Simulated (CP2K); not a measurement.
**H2 (hydrogen) at 6 levels**

We compute a comparison of 6 runs (HF/STO-3G, HF/def2-SVP, B2PLYP/6-31G, B3LYP/6-31G*, BLYP/def2-SVP, B3LYP/cc-pVTZ) of H2 (hydrogen). 

Program for the calculation: CP2K 2026.2.

**What is known from experiment.**

H₂ is two protons held by a single σ bond made of one electron pair, and its light nuclei make zero-point motion and isotopic mass matter in almost every measured energy. Coulomb explosion imaging of a supersonic jet gives an equilibrium distance of 1.34 a.u., from a Morse fit to the measured potential [9]. This is unusually short against the accepted value of about 1.4 a.u. and is a poor test of a calculated bond length.

The strength of the bond has been measured very precisely in D₂. Laser spectroscopy of a supersonic beam gives an adiabatic ionization energy of 124745.39374 ± 0.00003 cm⁻¹ between rovibrational ground levels, and a thermochemical cycle then gives D₀ = 36748.36228 ± 0.00003 cm⁻¹ for the centroid of the N = 0 level [5]. The static well depth of D₂ is greater than D₀ by the zero-point energy, roughly 0.19 eV. The static adiabatic ionization energy lies above the measured one by roughly 0.09 eV, because the ion is more weakly bound and has less zero-point energy.

Rotation of H₂ appears in the Raman spectrum of para-enriched gas at about 3 bar and room temperature, with lines at 355 (J = 0→2), 586 (1→3), 812 (2→4) and 1032 cm⁻¹ (3→5) [6]. High in the ground-state well, the v = 11 levels of H₂ with J = 1, 3, 4 and 5 lie at 32937.7554 ± 0.0016, 33186.4791 ± 0.0016, 33380.1025 ± 0.0033 and 33615.5371 ± 0.0018 cm⁻¹ above v = 0, J = 0; they were extracted from two-photon EF–X transitions using known EF level energies [7]. They test the anharmonic part of the potential, not a harmonic frequency.

Electronic excitation weakens the bond. In VUV absorption of D₂, the B state has its v = 0 and v = 1 levels (J = 0) at 90633.47 and 91575.79 cm⁻¹ above the ground level, each ± 0.03 cm⁻¹ [4], a much smaller vibrational spacing than in the ground state. The C ¹Πᵤ⁻ level with v = 0, J = 1 lies at 99424.672 ± 0.006 cm⁻¹, an earlier laser value quoted in [4]. The Q(1) line of the D–X (0,0) band of D₂ is at 113162.66 ± 0.06 cm⁻¹ [8].

Electron energy loss shows broader envelopes. Fits averaged over beam energies of 14–25 keV put the main excitation peak at 12.67 ± 0.02 eV in H₂ and 12.80 ± 0.04 eV in D₂, for gas at about 30 K [2]. A fit with three excitation peaks at 18.6 keV, on gas with 96 % D₂, gives 11.793 ± 0.020, 12.730 ± 0.005 and 14.875 ± 0.011 eV [3]. The two D₂ values near 12.8 eV are not the same quantity: the first is the only excitation peak in its fit, the second is one of three.

The closed shell interacts only weakly with rare gases. At room temperature, the second virial coefficient of the deuteron shielding of dilute D₂, after subtraction of an estimated bulk susceptibility term, is −0.55 ± 0.20 in He, 0.27 ± 0.09 in Ne and −3.78 ± 0.62 ppm mL/mol in Ar [1]. The Ne value is a small difference of two large terms and is opposite in sign to the calculated −0.38 ppm mL/mol, so its sign is not secure.

Sources

[1] "Weak intermolecular interactions in gas-phase NMR" (2011, arXiv:1107.5261)
[2] "Electron scattering on hydrogen and deuterium molecules at 14-25 keV by the "Troitsk nu-mass" experiment" (2016, arXiv:1603.04243)
[3] "Precision measurement of the electron energy-loss function in tritium and deuterium gas for the KATRIN experiment" (2021, arXiv:2105.06930)
[4] "VUV Fourier-transform absorption study of the Lyman and Werner bands in D2" (2012, arXiv:1204.3024)
[5] "Improved Ionization and Dissociation Energies of the Deuterium Molecule" (2022, arXiv:2202.00532)
[6] "Reconversion of Parahydrogen Gas in Surfactant-Coated Glass NMR Tubes" (2023, doi:10.3390/molecules28052329)
[7] "Precision measurements and test of molecular theory in highly excited vibrational states of H2 (v = 11)" (2016, doi:10.1007/s00340-016-6570-1)
[8] "VUV Spectroscopic Study of the D^1\Pi State of Molecular Deuterium" (2013, arXiv:1301.0415)
[9] "Determination of the He-He, Ne-Ne, Ar-Ar, and H$_{2}$ interaction potential by wave function imaging" (2018, arXiv:1802.02787)

This is context; the session makes no direct comparison.

## 1. Starting point

H2 has 2 atoms, charge 0, and is taken as a singlet. As SMILES, `[H][H]`. The coordinates come from a PBE0-D4/def2-TZVP relaxation.

Bond lengths: H1–H2 0.746 Å.

## 2. Energy and gradient at HF/STO-3G (run 1)

Input file qs.inp:

```
&GLOBAL
  PROJECT_NAME qs
  RUN_TYPE ENERGY_FORCE
  PRINT_LEVEL MEDIUM
&END GLOBAL

&FORCE_EVAL
  METHOD QUICKSTEP
  &DFT
    BASIS_SET_FILE_NAME ./sto_3g.basis
    POTENTIAL_FILE_NAME POTENTIAL
    CHARGE 0
    MULTIPLICITY 1
    &QS
      METHOD GAPW
      EPS_DEFAULT 1.0E-10
    &END QS
    &MGRID
      CUTOFF 280
      REL_CUTOFF 50
      NGRIDS 4
    &END MGRID
    &POISSON
      PERIODIC NONE
      POISSON_SOLVER MULTIPOLE
    &END POISSON
    &SCF
      SCF_GUESS ATOMIC
      EPS_SCF 1.0E-07
      MAX_SCF 80
      ADDED_MOS 3
      &DIAGONALIZATION
        ALGORITHM STANDARD
      &END DIAGONALIZATION
      &MIXING
        METHOD DIRECT_P_MIXING
        ALPHA 0.4
      &END MIXING
    &END SCF
    &XC
      &XC_FUNCTIONAL NONE
      &END XC_FUNCTIONAL
      &HF
        FRACTION 1
        &SCREENING
          EPS_SCHWARZ 1.0E-10
          SCREEN_ON_INITIAL_P F
        &END SCREENING
        &INTERACTION_POTENTIAL
          POTENTIAL_TYPE COULOMB
        &END INTERACTION_POTENTIAL
        &MEMORY
          MAX_MEMORY 1050
        &END MEMORY
      &END HF
    &END XC
    &PRINT
      &MOMENTS
        PERIODIC F
        REFERENCE COM
        MAX_MOMENT 1
      &END MOMENTS
      &MO ON
        ENERGIES T
        OCCUPATION_NUMBERS T
        NDIGITS 6
        &EACH
          QS_SCF 0
        &END EACH
        ADD_LAST NUMERIC
      &END MO
      &LOWDIN ON
      &END LOWDIN
      &HIRSHFELD OFF
      &END HIRSHFELD
    &END PRINT
  &END DFT
  &SUBSYS
    &CELL
      ABC [angstrom] 7.6 7.2 7.3
      PERIODIC NONE
    &END CELL
    &COORD
      H      0.319300    -0.099200     0.165500
      H     -0.319300     0.099200    -0.165500
    &END COORD
    &TOPOLOGY
      &CENTER_COORDINATES
      &END CENTER_COORDINATES
    &END TOPOLOGY
    &KIND H
      BASIS_SET STO-3G
      POTENTIAL ALL
      LEBEDEV_GRID 194
      RADIAL_GRID 100
    &END KIND
  &END SUBSYS
  &PRINT
    &FORCES ON
    &END FORCES
  &END PRINT
&END FORCE_EVAL
```

Command:

```sh
$ OMP_NUM_THREADS=1 cp2k.psmp -i qs.inp > qs.out 2>&1
```

Standard output:

```text
CP2K| version string:                                       CP2K version 2026.2
[...]
 GLOBAL| Method name                                                        CP2K
[...]
 GLOBAL| Run type                                                   ENERGY_FORCE
[...]
 DFT| Spin restricted Kohn-Sham (RKS) calculation                            RKS
 DFT| Multiplicity                                                             1
[...]
 DFT| Charge                                                                   0
[...]
 QS| Method:                                                                GAPW
[...]
 QS| Density cutoff [a.u.]:                                                140.0
[...]
 QS| Relative density cutoff [a.u.]:                                        25.0
[...]
                             - Atoms:                                          2
[...]
                             - Spherical basis functions:                      2
[...]
 Number of electrons:                                                          2
[...]
     1 P_Mix/Diag. 0.40E+00    0.3     0.60391827        -0.7165358922 -7.17E-01
[...]
     7 DIIS/Diag.  0.40E-14    0.3     1.8874E-15        -1.1164076467 -3.30E-02
  *** SCF run converged in     7 steps ***
[...]
  Overlap energy of the core charge distribution:               0.00000043911867
  Self energy of the core charge distribution:                 -2.82094791773878
  Core Hamiltonian energy:                                      1.04652941343869
  Hartree energy:                                               1.33159365184518
  Exchange-correlation energy:                                  0.00000000000000
  Hartree-Fock Exchange energy:                                -0.67358323335270
[...]
                     Mulliken Population Analysis
 #  Atom  Element  Kind  Atomic population                           Net charge
       1     H        1          1.000000                              0.000000
       2     H        1          1.000000                             -0.000000
 # Total charge                              2.000000                 -0.000000
[...]
 ENERGY| Total FORCE_EVAL ( QS ) energy [hartree]             -1.116407646688936
 FORCES| Atomic forces [hartree/bohr]
 FORCES|   Atom     x               y               z               |f|
 FORCES|      1 -3.14604794E-02  9.78541909E-03 -1.62677773E-02   3.67444794E-02
 FORCES|      2  3.14604794E-02 -9.78541909E-03  1.62677773E-02   3.67444794E-02
 FORCES| Sum     1.88807303E-13 -1.45005535E-14  2.61388133E-14
 FORCES| Total atomic force                                       1.91158838E-13
[...]
```

Wall time 4.2 s (1 thread of AMD EPYC (Zen 3), shared host); peak memory 0.34 GiB.

## 3. Energy and gradient at HF/def2-SVP (run 2)

Input file run.inp:

```
&GLOBAL
 PROJECT run
 RUN_TYPE ENERGY_FORCE
 PRINT_LEVEL MEDIUM
&END

&FORCE_EVAL
 METHOD QUICKSTEP
 &DFT
  BASIS_SET_FILE_NAME ./def2_svp.basis
  POTENTIAL_FILE_NAME POTENTIAL
  # Quickstep
  &QS
   METHOD GAPW
   EPS_DEFAULT 1.0E-10
  &END
  &MGRID
   CUTOFF 280
   REL_CUTOFF 50
   NGRIDS 4
  &END
  # isolated system
  &POISSON
   PERIODIC NONE
   POISSON_SOLVER MULTIPOLE
  &END
  &SCF
   SCF_GUESS ATOMIC
   EPS_SCF 1.0E-07
   MAX_SCF 150
   ADDED_MOS 10
   &DIAGONALIZATION
    ALGORITHM STANDARD
   &END
   &MIXING
    METHOD DIRECT_P_MIXING
    ALPHA 0.4
   &END
  &END
  &XC
   &XC_FUNCTIONAL NONE
   &END
   # exact exchange
   &HF
    FRACTION 1
    &SCREENING
     EPS_SCHWARZ 1.0E-10
    &END
    &MEMORY
     MAX_MEMORY 1050
    &END
   &END
  &END
  # extra output
  &PRINT
   &MOMENTS
    PERIODIC F
    REFERENCE COM
    MAX_MOMENT 1
   &END
   &MO ON
    ENERGIES T
    OCCUPATION_NUMBERS T
    NDIGITS 6
    &EACH
     QS_SCF 0
    &END
    ADD_LAST NUMERIC
   &END
   &LOWDIN ON
   &END
   &HIRSHFELD OFF
   &END
  &END
 &END
 # atoms, cell and kinds
 &SUBSYS
  &CELL
   ABC 7.6 7.2 7.3
   PERIODIC NONE
  &END
  &COORD
   UNIT bohr
   H      0.6033896    -0.1874608     0.3127497
   H     -0.6033896     0.1874608    -0.3127497
  &END
  &TOPOLOGY
   &CENTER_COORDINATES
   &END
  &END
  &KIND H
   BASIS_SET def2-SVP
   POTENTIAL ALL
   LEBEDEV_GRID 194
   RADIAL_GRID 100
  &END
 &END
 # extra output
 &PRINT
  &FORCES ON
  &END
 &END
&END
```

Command:

```sh
$ OMP_NUM_THREADS=1 cp2k.psmp -i run.inp > run.out 2>&1
```

Standard output:

```text
CP2K| version string:                                       CP2K version 2026.2
[...]
 GLOBAL| Method name                                                        CP2K
[...]
 GLOBAL| Run type                                                   ENERGY_FORCE
[...]
 DFT| Spin restricted Kohn-Sham (RKS) calculation                            RKS
 DFT| Multiplicity                                                             1
[...]
 DFT| Charge                                                                   0
[...]
 QS| Method:                                                                GAPW
[...]
 QS| Density cutoff [a.u.]:                                                140.0
[...]
 QS| Relative density cutoff [a.u.]:                                        25.0
[...]
                             - Atoms:                                          2
[...]
                             - Spherical basis functions:                     10
[...]
 Number of electrons:                                                          2
[...]
     1 P_Mix/Diag. 0.40E+00    0.3     0.28961517        -0.8567420667 -8.57E-01
[...]
     9 DIIS/Diag.  0.69E-07    0.4     0.00000004        -1.1289506308 -1.25E-12
  *** SCF run converged in     9 steps ***
[...]
  Overlap energy of the core charge distribution:               0.00000043911798
  Self energy of the core charge distribution:                 -2.82094791773878
  Core Hamiltonian energy:                                      0.95370097621224
  Hartree energy:                                               1.11877023425451
  Exchange-correlation energy:                                  0.00000000000000
  Hartree-Fock Exchange energy:                                -0.65696404663550
[...]
                     Mulliken Population Analysis
 #  Atom  Element  Kind  Atomic population                           Net charge
       1     H        1          1.000000                              0.000000
       2     H        1          1.000000                             -0.000000
 # Total charge                              2.000000                  0.000000
[...]
 ENERGY| Total FORCE_EVAL ( QS ) energy [hartree]             -1.128950630771688
 FORCES| Atomic forces [hartree/bohr]
 FORCES|   Atom     x               y               z               |f|
 FORCES|      1  4.20403399E-04 -1.34509961E-04  2.24600946E-04   4.95255017E-04
 FORCES|      2 -4.20403398E-04  1.34509961E-04 -2.24600946E-04   4.95255017E-04
 FORCES| Sum     6.55757566E-13 -7.57159092E-14  1.19075431E-13
 FORCES| Total atomic force                                       6.70768099E-13
[...]
```

Wall time 5.7 s (1 thread of AMD EPYC (Zen 3), shared host); peak memory 0.34 GiB.

Runs 3 to 5 aren't shown in full; the table further down has their settings and results.

## 4. Energy and gradient at B3LYP/cc-pVTZ (run 6)

Input file job.inp:

```
&GLOBAL
 PROJECT job
 RUN_TYPE ENERGY_FORCE
 PRINT_LEVEL MEDIUM
&END

&FORCE_EVAL
 METHOD QUICKSTEP
 &DFT
  BASIS_SET_FILE_NAME ./cc_pvtz.basis
  POTENTIAL_FILE_NAME POTENTIAL
  CHARGE 0
  MULTIPLICITY 1
  # Quickstep
  &QS
   METHOD GAPW
   EPS_DEFAULT 1.0E-10
  &END
  &MGRID
   CUTOFF 280
   REL_CUTOFF 50
   NGRIDS 4
  &END
  # no periodic images
  &POISSON
   PERIODIC NONE
   POISSON_SOLVER MULTIPOLE
  &END
  # SCF settings
  &SCF
   SCF_GUESS ATOMIC
   EPS_SCF 1.0E-07
   MAX_SCF 100
   ADDED_MOS 3
   &DIAGONALIZATION
    ALGORITHM STANDARD
   &END
   &MIXING
    METHOD DIRECT_P_MIXING
    ALPHA 0.4
   &END
  &END
  # functional
  &XC
   &XC_FUNCTIONAL
    &HYB_GGA_XC_B3LYP
    &END
   &END
   &HF
    FRACTION 0.2
    &SCREENING
     EPS_SCHWARZ 1.0E-10
     SCREEN_ON_INITIAL_P F
    &END
    &INTERACTION_POTENTIAL
     POTENTIAL_TYPE COULOMB
    &END
    &MEMORY
     MAX_MEMORY 1050
    &END
   &END
  &END
  # extra output
  &PRINT
   &MOMENTS
    PERIODIC F
    REFERENCE COM
    MAX_MOMENT 1
   &END
   &MO ON
    ENERGIES T
    OCCUPATION_NUMBERS T
    NDIGITS 6
    &EACH
     QS_SCF 0
    &END
    ADD_LAST NUMERIC
   &END
   &LOWDIN ON
   &END
   &HIRSHFELD OFF
   &END
  &END
 &END
 # structure
 &SUBSYS
  &CELL
   ABC [angstrom] 7.6 7.2 7.3
   PERIODIC NONE
  &END
  &COORD
   UNIT bohr
   H      0.6033896    -0.1874608     0.3127497
   H     -0.6033896     0.1874608    -0.3127497
  &END
  &TOPOLOGY
   &CENTER_COORDINATES
   &END
  &END
  &KIND H
   BASIS_SET cc-pVTZ
   POTENTIAL ALL
   LEBEDEV_GRID 194
   RADIAL_GRID 100
  &END
 &END
 # extra output
 &PRINT
  &FORCES ON
  &END
 &END
&END
```

Command:

```sh
$ OMP_NUM_THREADS=1 cp2k.psmp job.inp > job.out
```

Standard output:

```text
CP2K| version string:                                       CP2K version 2026.2
[...]
 GLOBAL| Method name                                                        CP2K
[...]
 GLOBAL| Run type                                                   ENERGY_FORCE
[...]
 DFT| Spin restricted Kohn-Sham (RKS) calculation                            RKS
 DFT| Multiplicity                                                             1
[...]
 DFT| Charge                                                                   0
[...]
 FUNCTIONAL| HYB_GGA_XC_B3LYP:
[...]
 QS| Method:                                                                GAPW
[...]
 QS| Density cutoff [a.u.]:                                                140.0
[...]
 QS| Relative density cutoff [a.u.]:                                        25.0
[...]
                             - Atoms:                                          2
[...]
                             - Spherical basis functions:                     28
[...]
 Number of electrons:                                                          2
[...]
     1 P_Mix/Diag. 0.40E+00    1.8     1.57413728        -0.9613102186 -9.61E-01
[...]
    12 DIIS/Diag.  0.84E-08    1.6     0.00000002        -1.1799990247 -1.96E-11
  *** SCF run converged in    12 steps ***
[...]
  Overlap energy of the core charge distribution:               0.00000043911798
  Self energy of the core charge distribution:                 -2.82094791773878
  Core Hamiltonian energy:                                      0.97948934039381
  Hartree energy:                                               1.09000975682184
  Exchange-correlation energy:                                 -0.56928210421740
  Hartree-Fock Exchange energy:                                -0.13117496003241
[...]
                     Mulliken Population Analysis
 #  Atom  Element  Kind  Atomic population                           Net charge
       1     H        1          1.000000                              0.000000
       2     H        1          1.000000                             -0.000000
 # Total charge                              2.000000                 -0.000000
[...]
 ENERGY| Total FORCE_EVAL ( QS ) energy [hartree]             -1.179999024678223
 FORCES| Atomic forces [hartree/bohr]
 FORCES|   Atom     x               y               z               |f|
 FORCES|      1 -2.01289175E-03  6.20961576E-04 -1.03858962E-03   2.34861553E-03
 FORCES|      2  2.01289175E-03 -6.20961576E-04  1.03858962E-03   2.34861553E-03
 FORCES| Sum     1.04568264E-12 -2.12601204E-14  3.84269439E-14
 FORCES| Total atomic force                                       1.04660442E-12
[...]
```

Run time: 22 s. Hardware: 1 thread of AMD EPYC (Zen 3), shared host; peak memory 0.37 GiB.

## 5. All runs side by side

```
run                               level  iteration cap  added orbitals  energy (Eh)  dipole moment (D)  HOMO energy (eV)  LUMO energy (eV)  wall time
  1                           HF/STO-3G             80               3    -1.116408               0.00            -15.44             17.87      4.2 s
  2                         HF/def2-SVP            150              10    -1.128951               0.00            -16.06              5.35      5.7 s
  3                        B2PLYP/6-31G            100               5    -1.160299               0.00            -13.61              4.25      8.1 s
  4  B3LYP/6-31G* (spherical functions)            100              10    -1.175414               0.00            -11.78              2.71       16 s
  5                       BLYP/def2-SVP             40               –    -1.162126               0.00            -10.20              1.43        9 s
  6                       B3LYP/cc-pVTZ            100               3    -1.179999               0.00            -11.79              1.57       22 s
```

## 6. What came out

```
                       quantity        value
            run 6: total energy  -1.18000 Eh
           run 6: dipole moment       0.00 D
             run 6: HOMO energy    -11.79 eV
             run 6: LUMO energy      1.57 eV
           run 6: HOMO–LUMO gap     13.36 eV
run 6: largest force on an atom   0.121 eV/Å
```

In words: The HOMO–LUMO gap runs from 11.63 eV (BLYP/def2-SVP) to 33.31 eV (HF/STO-3G). The two ends differ in method and basis. Totals of different functionals can't be ranked against each other. In run 1 the basis is minimal, so the values are rough. All runs together took 65 s, the longest 22 s.
